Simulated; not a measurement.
**CuI: response to strain**

CuI is deformed so: equal xy, yz and zx engineering shear strains of -1 %. What stress and forces result, by LAPW, PAW and all-electron datasets made for the crystal?

Method: DFT PBEsol, scalar-relativistic.

**1. The system as given**

Symmetry: P6_3mc, No. 186, hexagonal system. The conventional cell has a = 4.310 Å, b = 4.310 Å, c = 7.090 Å, α = 90.00°, β = 90.00°, γ = 120.00°. Cu (site symmetry 3m) has 4 I at 2.62 to 2.73 Å as nearest neighbours. I (site symmetry 3m) is surrounded by 4 Cu at 2.62 to 2.73 Å.

Structure file:

```
CELL_PARAMETERS angstrom
4.31000 0.00000 0.00000
-2.15500 3.73257 0.00000
0.00000 0.00000 7.09000
ATOMIC_POSITIONS crystal
Cu 0.33333 0.66667 0.00000
Cu 0.66667 0.33333 0.50000
I 0.33333 0.66667 0.38500
I 0.66667 0.33333 0.88500
```

Atoms are numbered in the order of the input: Cu1, Cu2, I3, I4.

**2. The deformed structure**

Space group P6_3mc before, P1 after.

**3. All-electron LAPW**

The input, input.yaml:

```yaml
crystal:
  lattice:
    - [4.3100002207, -0.0215500011, -0.0215500011]
    - [-2.1736629588, 3.743344682, -0.0078878479]
    - [-0.03545, -0.03545, 7.09]
  atoms:
    - { symbol: Cu, position: [0.3333333333, 0.6666666667, 0.0] }
    - { symbol: Cu, position: [0.6666666667, 0.3333333333, 0.5] }
    - { symbol: I, position: [0.3333333333, 0.6666666667, 0.385] }
    - { symbol: I, position: [0.6666666667, 0.3333333333, 0.885] }
kpoints:
  mp_grid: { grid: [11, 11, 6] }
  band_path:
    path:
      - [0.0, 0.0, 0.0]
      - [0.0, 0.0, 0.5]
      - [-0.5, 0.5, 0.0]
      - [0.0, 0.0, 0.0]
      - [0.0, -0.5, 0.0]
      - [-0.5, 0.0, 0.5]
      - [0.0, 0.0, 0.0]
      - [-0.5, 0.0, 0.0]
      - [0.0, -0.5, 0.5]
    npoints: 5
scf:
  occupations: { method: fermi_dirac, width: 0.03 }
hamiltonian:
  xc: pbesol
  pseudopotentials: { kind: all_electron, lapw: { basis_error: 0.001 } }
output:
  forces: true
  stress: true
  eigenvalues: true
```

Command:

```sh
dft run input.yaml --threads 1 --pin off --max-ram 6144MiB --backend cpu --events-out ev --progress --plain --runs-dir out
```

Standard output:

```text
LAPW: plane waves up to 8.729 Å⁻¹, error target 1.0e-3 eV per atom; small_component_spin mean_spin; Cu in spheres of 1.286 Å, 19 of its electrons in bands, Dirac shells []; I in spheres of 1.312 Å, 25 of its electrons in bands, Dirac shells []
Engine: dft
Pseudopotentials: kind: all_electron
Pseudopotential: Cu, LAPW, valence charge 19, Koelling and Harmon's equation, gaussian nucleus
Pseudopotential: I, LAPW, valence charge 25, Koelling and Harmon's equation, gaussian nucleus
Functional definition: PBEsol
  exchange = pbesol_x
  correlation = pbesol_c
Crystal: 4 atoms, lattice volume = 114.051 Å³
Basis set: ecut = 290.31976751143543 eV, 1277 PW (Γ), FFT grids on a1+a2, −a1, a3, exchange–correlation at level 2
Bands: 53, of which v1, the nominal top of the filled ones, is band 44 counted from 1 (43 counted from 0)
Symmetry: 1 space group operations
Space group: P1 (ITA 1), of the structure as read, at distance tolerance 4.8e-5 Å
k-points: 364 of 726 (time reversal used)
Non-local potential: Cu, projectors of the file, none
Non-local potential: I, projectors of the file, none
Initial density: superposition of atomic densities (chi_scale 0.1, normalization cell, long waves kept (reshape's long-wave potential 0.00 eV rms))
Initial wavefunctions: plane waves of lowest kinetic energy (no species holds an atomic orbital)
Functional: x = pbesol(κ = 0.804, μ = 0.12345679012345678), c = pbesol(β = 0.046)
iter 1 solved again at ethr=3.53e-4 eV; its pass at ethr=1.00e-1 eV (dr2=3.10e-1 eV) is discarded
SCF iter   1: F=—  HF=-477119.203934 eV  |F-HF|=—  |Δ(HF+E_count)|=         —  Δρ=1.72e-2  dr2=3.13e-1  ethr=3.53e-4  ⟨swp⟩=2.8  Hψ=128960  notcnv=0
preconditioner: auto → Resta (q_TF=auto, 2.613 Å⁻¹)  ε∞=6.8  [insulator: Δε(μ)=0.293 eV  Ē_g=8.668 eV  σ=0.030 eV  W_gap=0.98  n_scr=34 (ndim 8)  ℏωp=20.9 eV  f_vac=0.217  D(μ)=0.00/eV (n_scr^D=0)  ε∞_Penn≈6.8]
SCF iter   2: F=—  HF=-477119.904525 eV  |F-HF|=—  |Δ(HF+E_count)|=   7.01e-1  Δρ=1.21e-2  dr2=2.96e-1  ethr=3.53e-4  ⟨swp⟩=3.0  Hψ=67525  notcnv=0  defer=1
SCF iter   3: F=—  HF=-477118.820207 eV  |F-HF|=—  |Δ(HF+E_count)|=    1.08e0  Δρ=7.16e-3  dr2=7.28e-2  ethr=3.36e-4  ⟨swp⟩=3.0  Hψ=62172  notcnv=0
SCF iter   4: F=—  HF=-477118.716655 eV  |F-HF|=—  |Δ(HF+E_count)|=   1.04e-1  Δρ=3.24e-3  dr2=1.18e-2  ethr=8.27e-5  ⟨swp⟩=3.0  Hψ=62208  notcnv=0
iter 5 solved again at ethr=9.89e-7 eV; its pass at ethr=1.34e-5 eV (dr2=8.70e-4 eV) is discarded
SCF iter   5: F=—  HF=-477118.707668 eV  |F-HF|=—  |Δ(HF+E_count)|=         —  Δρ=7.63e-4  dr2=8.67e-4  ethr=9.89e-7  ⟨swp⟩=2.0  Hψ=94604  notcnv=0
the basis was enlarged: its passes take 157.6 KiB over the memory plan, 1 of 1 planned eigensolver slots
SCF iter   6: F=—  HF=-477118.707504 eV  |F-HF|=—  |Δ(HF+E_count)|=   1.65e-4  Δρ=2.39e-4  dr2=1.50e-4  ethr=9.85e-7  ⟨swp⟩=2.5  Hψ=55630  notcnv=0
SCF iter   7: F=—  HF=-477118.707620 eV  |F-HF|=—  |Δ(HF+E_count)|=   1.17e-4  Δρ=1.53e-4  dr2=5.48e-5  ethr=1.70e-7  ⟨swp⟩=3.0  Hψ=56564  notcnv=0
SCF iter   8: F=—  HF=-477118.707700 eV  |F-HF|=—  |Δ(HF+E_count)|=   8.04e-5  Δρ=1.22e-4  dr2=3.75e-5  ethr=6.23e-8  ⟨swp⟩=3.0  Hψ=60142  notcnv=0
SCF iter   9: F=—  HF=-477118.707656 eV  |F-HF|=—  |Δ(HF+E_count)|=   4.42e-5  Δρ=4.32e-5  dr2=3.90e-6  ethr=4.26e-8  ⟨swp⟩=3.0  Hψ=59340  notcnv=0
SCF iter  10: F=—  HF=-477118.707663 eV  |F-HF|=—  |Δ(HF+E_count)|=   6.53e-6  Δρ=1.30e-5  dr2=2.13e-7  ethr=4.43e-9  ⟨swp⟩=3.0  Hψ=61237  notcnv=0
SCF iter  11: F=-477118.707663 eV  HF=-477118.707663 eV  |F-HF|=3.00e-8  |Δ(HF+E_count)|=   3.45e-7  Δρ=4.57e-6  dr2=3.67e-8  ethr=2.42e-10  ⟨swp⟩=3.0  Hψ=60315  notcnv=0
SCF 1 converged in 11 iterations: F = -477118.707663 eV  dr2 = 3.67e-8
NSCF: frozen V_eff on 41 k-points
SCF converged after 11 iterations
Free energy (F): -477118.707663 eV
Harris-Foulkes:  -477118.707663 eV  (|F-HF|=3.00e-8)
Internal energy: -477118.707663 eV  (E = F + TS)
E sigma→0 (E₀):  -477118.707663 eV
Fermi energy:    9.321225 eV
--- Per-component energies (eV) ---
  E_band       = -3715.329647
  E_kinetic    = 501210.375352
  E_xc         = -13325.058510
  E_electrostatic = -965004.024506  (all electrons and nuclei)
  E_smearing   = -0.000000  (= −TS)
  E_closure    = 0.000000  (closes the sum)
  E_atoms      = -477106.223302  (free atoms, spherical and without spin; not in F)
  Σ components = -477118.707663   (vs F -477118.707663, Δ=0.00e0)
  Basis errors (estimates in eV, not in F): energy 4.5e-4 per atom: plane waves 4.1e-4 (2.4e-4 summed), levels above the bands 9.3e-107, relativity 9.1e-9, radial functions 4.4e-5, core shells 1.3e-8; eigenvalues (radial functions only) 7.4e-7; not estimated: angular momenta, meshes, grids; target (lapw.basis_error) 1.0e-3; muffin-tin radii Cu 1.286 Å, I 1.312 Å
--- Forces (eV/Å), atoms counted from 1 ---
  atom   1  Cu     0.04029983     0.01671433     0.12648289
  atom   2  Cu    -0.00793950     0.01556527     0.12559746
  atom   3  I      0.01736606    -0.01554257    -0.12496888
  atom   4  I     -0.04972586    -0.01673650    -0.12711659
  max |Σ_I F_I| component: 5.13e-6 eV/Å
--- Stress (GPa, compression-positive) ---
       -2.963947       0.257360       0.158195
        0.257360      -2.965935       0.158100
        0.158195       0.158100      -3.635154
  P = ⅓ Tr σ = -3.1883 GPa (-31.883 kbar)
--- Band table (eV; the first three rows and the last of 364) ---
  k-point 0: bands = ["-166.8617", "-166.8615", "-113.9283", "-113.9281", "-113.9274", "-113.9269", "-113.9208", "-113.9204", "-102.3243", "-102.3238", "-59.8994", "-59.8978", "-59.8962", "-59.8959", "-59.8809", "-59.8804", "-36.8420", "-36.8418", "-36.8413", "-36.8409", "-36.8325", "-36.8325", "-36.8321", "-36.8321", "-36.8311", "-36.8302", "-5.1511", "-4.6457", "3.4017", "5.1341", "5.1432", "5.1893", "5.1943", "5.3665", "6.9468", "6.9513", "7.0559", "7.0562", "7.1122", "8.1900", "8.2107", "8.6389", "8.7918", "8.8136", "9.7966", "10.6166", "13.5814", "13.6640", "13.7772", "14.6501", "14.7406", "16.3550", "16.7146"]
  k-point 1: bands = ["-166.8617", "-166.8615", "-113.9283", "-113.9281", "-113.9274", "-113.9269", "-113.9208", "-113.9204", "-102.3243", "-102.3238", "-59.8994", "-59.8978", "-59.8962", "-59.8959", "-59.8809", "-59.8804", "-36.8420", "-36.8418", "-36.8413", "-36.8409", "-36.8325", "-36.8325", "-36.8321", "-36.8321", "-36.8311", "-36.8302", "-5.1207", "-4.6836", "3.5186", "5.1358", "5.1444", "5.1853", "5.1892", "5.2169", "6.9563", "6.9604", "7.0512", "7.0518", "7.1669", "8.2248", "8.2457", "8.3305", "8.7459", "8.7678", "10.2196", "10.6648", "13.5783", "13.6160", "13.7086", "14.5226", "14.6126", "15.9039", "16.7558"]
  k-point 2: bands = ["-166.8617", "-166.8615", "-113.9283", "-113.9281", "-113.9274", "-113.9269", "-113.9208", "-113.9204", "-102.3243", "-102.3238", "-59.8994", "-59.8978", "-59.8962", "-59.8959", "-59.8809", "-59.8804", "-36.8420", "-36.8418", "-36.8413", "-36.8409", "-36.8325", "-36.8325", "-36.8321", "-36.8321", "-36.8311", "-36.8302", "-5.0353", "-4.7837", "3.8452", "4.8178", "5.1417", "5.1486", "5.1761", "5.1819", "6.9808", "6.9840", "7.0363", "7.0375", "7.3244", "7.9043", "8.3244", "8.3457", "8.6250", "8.6468", "10.7900", "10.7971", "13.4641", "13.7331", "13.8237", "14.2391", "14.3272", "14.9587", "16.9755"]
  k-point 363: bands = ["-166.8617", "-166.8615", "-113.9283", "-113.9281", "-113.9274", "-113.9269", "-113.9208", "-113.9204", "-102.3243", "-102.3238", "-59.8994", "-59.8978", "-59.8962", "-59.8959", "-59.8809", "-59.8804", "-36.8421", "-36.8418", "-36.8411", "-36.8405", "-36.8325", "-36.8324", "-36.8320", "-36.8318", "-36.8311", "-36.8303", "-4.6506", "-4.4593", "3.4608", "3.7347", "4.6168", "4.9514", "5.1313", "5.2865", "6.8800", "6.9675", "6.9923", "7.0550", "7.1042", "7.1887", "7.2966", "7.4389", "7.8961", "7.9837", "11.5091", "11.7757", "13.1312", "13.6059", "14.2958", "15.4212", "16.1387", "16.8930", "17.6345"]
```

Wall time 9.5 min (1 thread of Intel Xeon 6975P-C (Granite Rapids), shared host); peak memory 2.8 GiB.

Result: pressure -3.19 GPa; gap 0.98 eV, direct at Γ; largest force 0.138 eV/Å.

**4. Frozen-core PAW**

The input, input.yaml:

```yaml
crystal:
  lattice:
    - [4.3100002207, -0.0215500011, -0.0215500011]
    - [-2.1736629588, 3.743344682, -0.0078878479]
    - [-0.03545, -0.03545, 7.09]
  atoms:
    - { symbol: Cu, position: [0.3333333333, 0.6666666667, 0.0] }
    - { symbol: Cu, position: [0.6666666667, 0.3333333333, 0.5] }
    - { symbol: I, position: [0.3333333333, 0.6666666667, 0.385] }
    - { symbol: I, position: [0.6666666667, 0.3333333333, 0.885] }
kpoints:
  mp_grid: { grid: [11, 11, 6] }
scf:
  occupations: { method: fermi_dirac, width: 0.03 }
hamiltonian:
  xc: pbesol
  pseudopotentials: { kind: paw }
output:
  forces: true
  stress: true
  eigenvalues: true
  efg: { contact_densities: true }
  write_density: true
  write_potential: true
  elf: true
  volumetric_format: npy
```

Command:

```sh
dft run input.yaml --threads 1 --pin off --max-ram 6144MiB --backend cpu --events-out ev --progress --plain --runs-dir out
```

Standard output:

```text
I: output.efg is read without spin–orbit coupling, which moves field gradients at and beside such atoms by some per cent and up to a factor of two; PAW files take it under magnetization.noncollinear and magnetization.spin_orbit
[... 1 set-up line as earlier in the session ...]
Pseudopotentials: kind: paw
Pseudopotential: Cu, paw, valence charge 19, recommended cutoff 420 eV (normal)
Pseudopotential: I, paw, valence charge 17, recommended cutoff 420 eV (normal)
[... 3 set-up lines as earlier in the session ...]
Crystal: 4 atoms, lattice volume = 114.051 Å³
Basis set: ecut = 420 eV, 2231 PW (Γ), exchange–correlation on 60×60×96 points (8 copies of the dense FFT grid, shifted against one another)
Bands: 44, of which v1, the nominal top of the filled ones, is band 36 counted from 1 (35 counted from 0)
[... 2 set-up lines as earlier in the session ...]
k-points: 364 of 726 (time reversal used)
Non-local potential: Cu, projectors of the file, l = 0: 3, l = 1: 2, l = 2: 3, l = 3: 1
Non-local potential: I, projectors of the file, l = 0: 2, l = 1: 2, l = 2: 2, l = 3: 2
PAW form: soft (Blöchl's): semilocal exchange-correlation on the pseudo side does not see the compensation charge
PAW frozen core: Cu, regenerated for the run's functional, and the local potential with it (the file was generated under x = pbe(κ = 0.804, μ = 0.2195149727645171), c = pbe(β = 0.06672455060314922))
PAW frozen core: I, regenerated for the run's functional, and the local potential with it (the file was generated under x = pbe(κ = 0.804, μ = 0.2195149727645171), c = pbe(β = 0.06672455060314922))
PAW one-centre angular grid: Cu, 590 points (default); XC on 64 Gauss nodes
PAW one-centre angular grid: I, 590 points (default); XC on 64 Gauss nodes
Initial density: superposition of atomic densities (neutral atoms: chi_scale 0, normalization atom), corrected by the library's trained network
Initial wavefunctions: pseudopotential atomic-orbital guess
[... 1 set-up line as earlier in the session ...]
SCF iter   1: F=—  HF=-28042.462615 eV  |F-HF|=—  |Δ(HF+E_count)|=         —  Δρ=7.75e-3  dr2=4.00e-2  ethr=1.77e-3  ⟨swp⟩=7.8  Hψ=71134  notcnv=0  defer=82
preconditioner: auto → Resta (q_TF=auto, 2.527 Å⁻¹)  ε∞=6.7  [insulator: Δε(μ)=0.902 eV  Ē_g=8.736 eV  σ=0.030 eV  W_gap=1.00  n_scr=34 (ndim 8)  ℏωp=20.9 eV  f_vac=0.184  D(μ)=0.00/eV (n_scr^D=0)  ε∞_Penn≈6.7]
SCF iter   2: F=—  HF=-28042.459583 eV  |F-HF|=—  |Δ(HF+E_count)|=   3.03e-3  Δρ=5.42e-3  dr2=2.15e-2  ethr=5.55e-5  ⟨swp⟩=2.3  Hψ=34256  notcnv=0  defer=1001
SCF iter   3: F=—  HF=-28042.452870 eV  |F-HF|=—  |Δ(HF+E_count)|=   6.71e-3  Δρ=1.50e-3  dr2=2.75e-3  ethr=2.98e-5  ⟨swp⟩=2.0  Hψ=21900  notcnv=0  defer=1001
SCF iter   4: F=—  HF=-28042.452518 eV  |F-HF|=—  |Δ(HF+E_count)|=   3.52e-4  Δρ=4.34e-4  dr2=1.58e-4  ethr=3.82e-6  ⟨swp⟩=2.0  Hψ=21986  notcnv=0  defer=1001
SCF iter   5: F=—  HF=-28042.452583 eV  |F-HF|=—  |Δ(HF+E_count)|=   6.55e-5  Δρ=1.40e-4  dr2=4.06e-5  ethr=2.19e-7  ⟨swp⟩=2.0  Hψ=20752  notcnv=0  defer=1001
SCF iter   6: F=—  HF=-28042.452638 eV  |F-HF|=—  |Δ(HF+E_count)|=   5.49e-5  Δρ=4.93e-5  dr2=2.67e-6  ethr=5.63e-8  ⟨swp⟩=2.0  Hψ=21569  notcnv=0  defer=1001
SCF iter   7: F=—  HF=-28042.452641 eV  |F-HF|=—  |Δ(HF+E_count)|=   3.42e-6  Δρ=3.32e-5  dr2=1.07e-6  ethr=3.71e-9  ⟨swp⟩=2.0  Hψ=27379  notcnv=0  defer=1001
SCF iter   8: F=—  HF=-28042.452643 eV  |F-HF|=—  |Δ(HF+E_count)|=   1.15e-6  Δρ=4.28e-5  dr2=1.27e-6  ethr=1.48e-9  ⟨swp⟩=2.0  Hψ=28036  notcnv=0  defer=1001
SCF iter   9: F=-28042.452642 eV  HF=-28042.452642 eV  |F-HF|=5.12e-8  |Δ(HF+E_count)|=   2.52e-7  Δρ=6.72e-6  dr2=3.76e-8  ethr=1.39e-10  ⟨swp⟩=13.9  Hψ=124632  notcnv=0
SCF 1 converged in 9 iterations: F = -28042.452642 eV  dr2 = 3.76e-8
SCF converged after 9 iterations
Free energy (F): -28042.452642 eV
Harris-Foulkes:  -28042.452642 eV  (|F-HF|=5.12e-8)
Internal energy: -28042.452642 eV  (E = F + TS)
E sigma→0 (E₀):  -28042.452642 eV
Fermi energy:    8.209443 eV
--- Per-component energies (eV) ---
  E_band       = -1760.871049
  E_kinetic    = 978.738444
  E_local      = -15388.210832  (includes V_loc(G=0)·N_el)
  E_nonlocal   = 635.733134
  E_hartree    = 7137.960578
  E_xc         = -426.444114
  E_vxc        = -479.919922  (∫ρ·V_xc dr)
  E_paw        = -12753.150836  (= ΣΔE_a)
  E_vpaw       = -1783.116624  (= ΣTr[D̂ρ^β])
  E_aug_tail   = 0.000550  (compensation charges beyond the density's cutoff)
  E_ewald      = -8228.316254
  E_core_change = 1.236689  (= ΣΔE_core)
  E_smearing   = -0.000000  (= −TS)
  E_closure    = 0.000000  (closes the sum)
  Σ components = -28042.452642   (vs F -28042.452642, Δ=0.00e0)
--- Forces (eV/Å), atoms counted from 1 ---
  atom   1  Cu     0.04043475     0.01676492     0.12671025
  atom   2  Cu    -0.00797716     0.01560996     0.12581587
  atom   3  I      0.01742311    -0.01558644    -0.12516827
  atom   4  I     -0.04987798    -0.01678589    -0.12733282
  max |Σ_I F_I| component: 2.50e-5 eV/Å
--- Stress (GPa, compression-positive) ---
       -2.975121       0.258053       0.158578
        0.258053      -2.977178       0.158461
        0.158578       0.158461      -3.649291
  P = ⅓ Tr σ = -3.2005 GPa (-32.005 kbar)
--- PAW observables at the nuclei: V_zz in 10²¹ V/m², potentials from the cell's mean, atoms counted from 1 ---
  atom   1  Cu V_zz =    +0.760412   η = 0.4671   by run symmetry: allowed
            electrostatic potential = -3754.739076 V   contact ρ = 147237.812703 e/Å³
  atom   2  Cu V_zz =    +0.763147   η = 0.2191   by run symmetry: allowed
            electrostatic potential = -3754.739238 V   contact ρ = 147237.801408 e/Å³
  atom   3  I  V_zz =    -2.975428   η = 0.3126   by run symmetry: allowed
            electrostatic potential = -8887.200638 V   contact ρ = 1601673.273369 e/Å³
  atom   4  I  V_zz =    -2.849158   η = 0.2008   by run symmetry: allowed
            electrostatic potential = -8887.200503 V   contact ρ = 1601673.266450 e/Å³
--- Band table (eV; the first three rows and the last of 364) ---
  k-point 0: bands = ["-103.4360", "-103.4354", "-61.0100", "-61.0082", "-61.0065", "-61.0062", "-60.9895", "-60.9890", "-37.9583", "-37.9581", "-37.9577", "-37.9573", "-37.9484", "-37.9480", "-37.9476", "-37.9474", "-37.9468", "-37.9458", "-6.2620", "-5.7560", "2.2889", "4.0224", "4.0315", "4.0780", "4.0829", "4.2556", "5.8357", "5.8401", "5.9450", "5.9453", "6.0017", "7.0782", "7.0990", "7.5285", "7.6806", "7.7024", "8.6842", "9.5044", "12.4694", "12.5520", "12.6655", "13.5384", "13.6288", "15.2435"]
  k-point 1: bands = ["-103.4360", "-103.4354", "-61.0100", "-61.0082", "-61.0065", "-61.0062", "-60.9895", "-60.9890", "-37.9583", "-37.9581", "-37.9577", "-37.9573", "-37.9484", "-37.9480", "-37.9476", "-37.9474", "-37.9468", "-37.9458", "-6.2315", "-5.7939", "2.4059", "4.0241", "4.0327", "4.0739", "4.0778", "4.1059", "5.8452", "5.8493", "5.9404", "5.9409", "6.0564", "7.1131", "7.1340", "7.2199", "7.6347", "7.6566", "9.1074", "9.5526", "12.4665", "12.5042", "12.5966", "13.4110", "13.5008", "14.7924"]
  k-point 2: bands = ["-103.4360", "-103.4354", "-61.0100", "-61.0082", "-61.0065", "-61.0062", "-60.9895", "-60.9890", "-37.9583", "-37.9582", "-37.9577", "-37.9573", "-37.9484", "-37.9481", "-37.9476", "-37.9474", "-37.9468", "-37.9458", "-6.1460", "-5.8941", "2.7329", "3.7064", "4.0301", "4.0370", "4.0646", "4.0705", "5.8697", "5.8728", "5.9253", "5.9265", "6.2138", "6.7936", "7.2128", "7.2341", "7.5137", "7.5355", "9.6777", "9.6848", "12.3523", "12.6214", "12.7119", "13.1276", "13.2155", "13.8470"]
  k-point 363: bands = ["-103.4360", "-103.4354", "-61.0100", "-61.0082", "-61.0065", "-61.0062", "-60.9895", "-60.9890", "-37.9584", "-37.9581", "-37.9574", "-37.9569", "-37.9484", "-37.9481", "-37.9474", "-37.9471", "-37.9467", "-37.9459", "-5.7610", "-5.5694", "2.3483", "2.6225", "3.5044", "3.8391", "4.0195", "4.1749", "5.7688", "5.8566", "5.8809", "5.9437", "5.9927", "6.0773", "6.1858", "6.3275", "6.7849", "6.8726", "10.3967", "10.6636", "12.0200", "12.4943", "13.1842", "14.3098", "15.0277", "15.7811"]
```

Run time: 1.9 min. Hardware: 1 thread of Intel Xeon 6975P-C (Granite Rapids), shared host; peak memory 1.4 GiB.

Result: pressure -3.20 GPa; gap on the k mesh 0.98 eV; largest force 0.138 eV/Å; Vzz Cu1 0.76 (η = 0.47), Cu2 0.76 (η = 0.22), I3 -2.98 (η = 0.31), I4 -2.85 (η = 0.20) (10²¹ V/m²).

Density in a lattice plane of the grid's cell (edges 4.31 and 7.09 Å, at 0.333 of the third edge), which holds Cu and I.

Ten even steps from '0' (0.02 e/Å³) to '9' (56.67 e/Å³):
```
00000000011000
00000000122100
00000000122000
00000000000000
00000000000000
00000000000000
00000000000000
00000000000000
00000000132000
00000000397100
00000000132000
00000000000000
00000000000000
00000000000000
00000000000000
00000000000000
00000000000000
00000000000000
00000000000000
00000000000000
```
Columns run along the first of these edges and rows up along the second, over one cell in 14 and 20 even steps from the bottom left corner. Atoms in the plane (fractional): Cu at (0.67, 0.50), I at (0.67, 0.89).

ELF in the same plane.

Ten even steps from ' ' (0.02) to '@' (0.88):
```
==::....::**##**++----++####
**::....--####**::--::==**##
**::....--####**--::::==**##
++..    --**####**++++**####
--      ..==##############**
..        ..--++******++==--
            ................
..................::::......
::::----::......--**++::....
--++****==::..::++@@%%==....
==**####**--....--**++::..::
**######**==::....::::....--
**######**++::............--
++**####**==::............--
--++++++==::..            ..
..::::::..                  
  ......        ......      
............::--++++++==--..
::........::++##########**==
--......::==######****####**
```
Columns run along the first of these edges and rows up along the second, over one cell in 14 and 20 even steps from the bottom left corner. Atoms in the plane (fractional): Cu at (0.67, 0.50), I at (0.67, 0.89).

Both are smooth fields of the valence electrons: close to the nuclei they are not physical.

The highest ELF values outside the cores: 0.71 on the I–Cu line, 1.2 Å from I; 0.70 beside I, off the lines to its neighbours, 1.2 Å from I.

(Part 1 of 2 ends here.)
